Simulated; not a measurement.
# K3Ag: single points about a listed cell

Aim: see how energy, forces, stress and gap of K3Ag answer to further strains and shifts, swapped elements. Nothing is relaxed unless a step says so.

Method: DFT PBEsol, scalar-relativistic, plane waves, PAW.

## 1. Starting point

Symmetry: Pm-3m, No. 221, cubic system. The conventional cell has a = 5.778 Å, b = 5.778 Å, c = 5.778 Å, α = 90.00°, β = 90.00°, γ = 90.00°. K (site symmetry 4/mmm) has 8 K at 4.09 Å and 4 Ag at 4.09 Å as nearest neighbours. Ag (site symmetry m-3m) has 12 K at 4.09 Å as nearest neighbours.

Structure file:

```xyz
4
Lattice="5.7778 0.0000 0.0000 0.0000 5.7778 0.0000 0.0000 0.0000 5.7778" Properties=species:S:1:pos:R:3 pbc="T T T"
K     2.8889    0.0000    0.0000
K     0.0000    2.8889    0.0000
K     0.0000    0.0000    2.8889
Ag    2.8889    2.8889    2.8889
```

The structure comes from the Materials Project (structure only).

## 2. Substitution of an element, cell strained: K → Rb, first probe

What differs from the listed cell: Rb takes all sites of K, and lengths are scaled by 1.041 as a first guess of the size; strain xx, yy, zz, yz, xz, xy = +4.9, +4.9, +4.9, +0.0, +0.0, +0.0 %.

File input.yaml:

```yaml
crystal:
  lattice:
    - [6.3047288826, 0.0, 0.0]
    - [0.0, 6.3047288826, 0.0]
    - [0.0, 0.0, 6.3047288826]
  atoms:
    - { symbol: Rb, position: [0.5, 0.0, 0.0] }
    - { symbol: Rb, position: [0.0, 0.5, 0.0] }
    - { symbol: Rb, position: [0.0, 0.0, 0.5] }
    - { symbol: Ag, position: [0.5, 0.5, 0.5] }
basis:
  ecutwfc: 420
kpoints:
  mp_grid: { grid: [4, 4, 4] }
hamiltonian:
  xc: pbesol
scf:
  occupations: { method: gaussian, width: 0.1 }
output:
  forces: true
  stress: true
  eigenvalues: true
```

Launch:

```sh
> dft run input.yaml --threads 1 --pin off --max-ram 1331MiB --backend cpu --events-out ev --progress --plain --runs-dir out
```

The log of the run (excerpt; [...] marks lines left out):

```text
Warning: RAYON_NUM_THREADS=1 ignored (pool sized by the plan → 1); use --threads N
[...]
Pseudopotentials: kind: paw
Pseudopotential: Rb, paw, valence charge 9, recommended cutoff 420 eV (normal), Rb.paw
Pseudopotential: Ag, paw, valence charge 19, recommended cutoff 420 eV (normal), Ag.paw
Functional definition: PBEsol
[...]
Crystal: 4 atoms, lattice volume = 250.610 Å³
Basis set: ecut = 420 eV, 4945 PW (Γ), exchange–correlation on 90×90×90 points (8 copies of the dense FFT grid, shifted against one another)
Bands: 28, of which v1, the nominal top of the filled ones, is band 23 counted from 1 (22 counted from 0)
Symmetry: 48 space group operations
Space group: Pm-3m (ITA 221), of the structure as read, at distance tolerance 6.3e-5 Å
k-points: 10 of 64
[...]
SCF iter   1: F=—  HF=-17172.305758 eV  |F-HF|=—  |Δ(HF+E_count)|=         —  Δρ=2.10e-3  dr2=1.32e-2  ethr=1.77e-3  ⟨swp⟩=6.6  Hψ=1223  notcnv=0
[...]
SCF iter   6: F=-17172.306019 eV  HF=-17172.306019 eV  |F-HF|=1.04e-8  |Δ(HF+E_count)|=   6.41e-7  Δρ=3.31e-6  dr2=2.38e-8  ethr=2.17e-10  ⟨swp⟩=6.7  Hψ=1540  notcnv=0
[...]
SCF converged after 6 iterations
Free energy (F): -17172.306019 eV
[...]
E sigma→0 (E₀):  -17172.300614 eV
Entropy (-TS):   -0.010812 eV (-2.703 meV/atom)
Fermi energy:    3.421609 eV
[...]
--- Forces (eV/Å), atoms counted from 1 ---
  atom   1  Rb    -0.00000000     0.00000000    -0.00000000
  atom   2  Rb     0.00000000     0.00000000    -0.00000000
  atom   3  Rb     0.00000000     0.00000000     0.00000000
  atom   4  Ag    -0.00000000    -0.00000000     0.00000000
[...]
--- Stress (GPa, compression-positive) ---
       -0.671813       0.000000       0.000000
        0.000000      -0.671813       0.000000
        0.000000       0.000000      -0.671813
  P = ⅓ Tr σ = -0.6718 GPa (-6.718 kbar)
--- Band table (eV; the first three rows and the last of 10) ---
  k-point 0: bands = ["-87.8502", "-51.3678", "-51.3678", "-51.3678", "-25.4197", "-25.3986", "-25.3986", "-9.6177", "-9.6177", "-9.6177", "-9.4727", "-9.4727", "-9.4727", "-9.4119", "-9.4119", "-9.4119", "-0.3200", "-0.3200", "-0.3083", "-0.3083", "-0.3083", "0.6361", "3.1237", "4.9013", [...]
[...]
```

It took 8.3 s on 1 thread of an x86-64 CPU, shared host; peak memory 0.45 GiB.

## 3. Substitution of an element, cell strained: K → Rb

input.yaml: that of step 2 with these lines changed.

```diff
@@ -13,3 +13,3 @@
 kpoints:
-  mp_grid: { grid: [4, 4, 4] }
+  mp_grid: { grid: [8, 8, 8] }
 hamiltonian:
@@ -22 +22,5 @@
   eigenvalues: true
+  write_density: true
+  write_potential: true
+  elf: true
+  volumetric_format: npy
```

Launch:

```sh
> dft run input.yaml --threads 1 --pin off --max-ram 1331MiB --backend cpu --events-out ev --progress --plain --runs-dir out
```

The log of the run (excerpt; [...] marks lines left out):

```text
Warning: RAYON_NUM_THREADS=1 ignored (pool sized by the plan → 1); use --threads N
[...]
[... 4 set-up lines as earlier in the session ...]
[...]
Crystal: 4 atoms, lattice volume = 250.610 Å³
Basis set: ecut = 420 eV, 4945 PW (Γ), exchange–correlation on 90×90×90 points (8 copies of the dense FFT grid, shifted against one another)
Bands: 28, of which v1, the nominal top of the filled ones, is band 23 counted from 1 (22 counted from 0)
[... 2 set-up lines as earlier in the session ...]
k-points: 35 of 512
[...]
SCF iter   1: F=—  HF=-17172.315438 eV  |F-HF|=—  |Δ(HF+E_count)|=         —  Δρ=2.12e-3  dr2=1.54e-2  ethr=1.77e-3  ⟨swp⟩=6.3  Hψ=4198  notcnv=0
[...]
SCF iter   8: F=-17172.315296 eV  HF=-17172.315296 eV  |F-HF|=1.90e-9  |Δ(HF+E_count)|=   3.70e-9  Δρ=1.98e-6  dr2=1.20e-8  ethr=2.17e-10  ⟨swp⟩=11.9  Hψ=6828  notcnv=0
[...]
SCF converged after 8 iterations
Free energy (F): -17172.315296 eV
[...]
E sigma→0 (E₀):  -17172.311302 eV
Entropy (-TS):   -0.007988 eV (-1.997 meV/atom)
Fermi energy:    3.342093 eV
[...]
--- Forces (eV/Å), atoms counted from 1 ---
  atom   1  Rb     0.00000000    -0.00000000     0.00000000
  atom   2  Rb     0.00000000     0.00000000     0.00000000
  atom   3  Rb     0.00000000    -0.00000000     0.00000000
  atom   4  Ag     0.00000000    -0.00000000    -0.00000000
[...]
--- Stress (GPa, compression-positive) ---
       -0.656850      -0.000000       0.000000
        0.000000      -0.656850       0.000000
        0.000000      -0.000000      -0.656850
  P = ⅓ Tr σ = -0.6568 GPa (-6.568 kbar)
--- Band table (eV; the first three rows and the last of 35) ---
[... band rows left out ...]
[...]
```

Wall time 32 s (1 thread of an x86-64 CPU, shared host); peak memory 0.53 GiB.

Density in a lattice plane of the grid's cell (edges 6.30 and 6.30 Å, at 0.500 of the third edge), which holds Rb and Ag.

Ten even steps from ' ' (0.01 e/Å³) to '@' (21.22 e/Å³):
```
                                                
                                                
                                                
                                                
                                                
                                                
                                                
                      ..::..                    
                    ::++**++::                  
                  ..--##@@##--..                
                    ::++**++::                  
                      ..::..                    
                                                
                                                
                                                
                                                
                                                
                                                
                                                
                                                
```
Columns run along the first of these edges and rows up along the second, over one cell in 24 and 20 even steps from the bottom left corner. Atoms in the plane (fractional): Rb at (0.00, 0.00), Ag at (0.50, 0.50).

ELF in the same plane.

Ten even steps from ' ' (0.01) to '@' (0.88):
```
--**@@@@%%==        ..........        ==%%@@@@**
@@@@@@@@**::      ..............      ::**@@@@@@
@@@@%%**--      ..::::::::::::::..      --**%%@@
**++==::      ..::::----------::::..      ::==++
....        ..::::::::::::::::::::::..        ..
          ..::::::::::::::::::::::::::..        
      ....::--::::::::------::::::::--::....    
    ....::--::::::--==++**++==--::::::--::....  
  ....::::--::::::==**##%%##**==::::::--::::....
  ....::::--::::--==**%%@@%%**==--::::--::::....
  ....::::--::::::==**##%%##**==::::::--::::....
    ....::--::::::--==++**++==--::::::--::....  
      ....::--::::::::------::::::::--::....    
          ..::::::::::::::::::::::::::..        
....        ..::::::::::::::::::::::..        ..
**++==::      ..::::----------::::..      ::==++
@@@@%%**--      ..::::::::::::::..      --**%%@@
@@@@@@@@**::      ..............      ::**@@@@@@
--**@@@@%%==        ..........        ==%%@@@@**
  ::%%@@@@++..                      ..++@@@@%%::
```
Columns run along the first of these edges and rows up along the second, over one cell in 24 and 20 even steps from the bottom left corner. Atoms in the plane (fractional): Rb at (0.00, 0.00), Ag at (0.50, 0.50).

Both are smooth fields of the valence electrons: close to the nuclei they are not physical.

Outside the cores ELF peaks at 0.90 between the atoms, 3.2 Å from Rb.

## 4. A distortion that keeps the symmetry

Against the listed cell: strain xx, yy, zz, yz, xz, xy = -2.1, -2.1, -2.1, +0.0, +0.0, +0.0 %.

File input.yaml:

```yaml
crystal:
  lattice:
    - [5.6588458638, 0.0, 0.0]
    - [0.0, 5.6588458638, 0.0]
    - [0.0, 0.0, 5.6588458638]
  atoms:
    - { symbol: K, position: [0.5, 0.0, 0.0] }
    - { symbol: K, position: [0.0, 0.5, 0.0] }
    - { symbol: K, position: [0.0, 0.0, 0.5] }
    - { symbol: Ag, position: [0.5, 0.5, 0.5] }
basis:
  ecutwfc: 420
kpoints:
  mp_grid: { grid: [8, 8, 8] }
hamiltonian:
  xc: pbesol
scf:
  occupations: { method: gaussian, width: 0.1 }
output:
  forces: true
  stress: true
  eigenvalues: true
```

Launch:

```sh
> dft run input.yaml --threads 1 --pin off --max-ram 1331MiB --backend cpu --events-out ev --progress --plain --runs-dir out
```

The log of the run (excerpt; [...] marks lines left out):

```text
Warning: RAYON_NUM_THREADS=1 ignored (pool sized by the plan → 1); use --threads N
[...]
[... 1 set-up line as earlier in the session ...]
Pseudopotential: K, paw, valence charge 9, recommended cutoff 420 eV (normal), K.paw
[... 2 set-up lines as earlier in the session ...]
[...]
Crystal: 4 atoms, lattice volume = 181.211 Å³
Basis set: ecut = 420 eV, 3575 PW (Γ), exchange–correlation on 80×80×80 points (8 copies of the dense FFT grid, shifted against one another)
Bands: 28, of which v1, the nominal top of the filled ones, is band 23 counted from 1 (22 counted from 0)
[... 1 set-up line as earlier in the session ...]
Space group: Pm-3m (ITA 221), of the structure as read, at distance tolerance 5.7e-5 Å
k-points: 35 of 512
[...]
SCF iter   1: F=—  HF=-12069.613903 eV  |F-HF|=—  |Δ(HF+E_count)|=         —  Δρ=2.14e-3  dr2=7.89e-3  ethr=1.77e-3  ⟨swp⟩=6.6  Hψ=4177  notcnv=0
[...]
SCF iter   7: F=-12069.612453 eV  HF=-12069.612453 eV  |F-HF|=1.08e-8  |Δ(HF+E_count)|=   3.03e-8  Δρ=1.98e-6  dr2=2.57e-8  ethr=2.17e-10  ⟨swp⟩=7.3  Hψ=4330  notcnv=0
[...]
SCF converged after 7 iterations
Free energy (F): -12069.612453 eV
[...]
E sigma→0 (E₀):  -12069.607321 eV
Entropy (-TS):   -0.010264 eV (-2.566 meV/atom)
Fermi energy:    4.153271 eV
[...]
--- Forces (eV/Å), atoms counted from 1 ---
  atom   1  K     -0.00000000    -0.00000000    -0.00000000
  atom   2  K      0.00000000     0.00000000    -0.00000000
  atom   3  K      0.00000000     0.00000000     0.00000000
  atom   4  Ag     0.00000000     0.00000000     0.00000000
[...]
--- Stress (GPa, compression-positive) ---
       -0.108791      -0.000000       0.000000
        0.000000      -0.108791       0.000000
        0.000000       0.000000      -0.108791
  P = ⅓ Tr σ = -0.1088 GPa (-1.088 kbar)
--- Band table (eV; the first three rows and the last of 35) ---
[...]
```

Wall time 16 s (1 thread of an x86-64 CPU, shared host); peak memory 0.48 GiB.

## 5. Summary of results

| step | case | energy (meV/atom) | pressure (GPa) | largest force (eV/Å) | gap on the mesh (eV) |
| --- | --- | --- | --- | --- | --- |
| 3 | substitution of an element, cell strained: K → Rb | n/a | -0.7 | 0.00 | 0.00 |
| 4 | a distortion that keeps the symmetry | +0.0 | -0.1 | 0.00 | 0.00 |

Energies are counted from step 4, with the smearing taken to zero. Other atoms or functionals have another zero of energy (n/a). A gap of 0.00 means none on the mesh at this level.
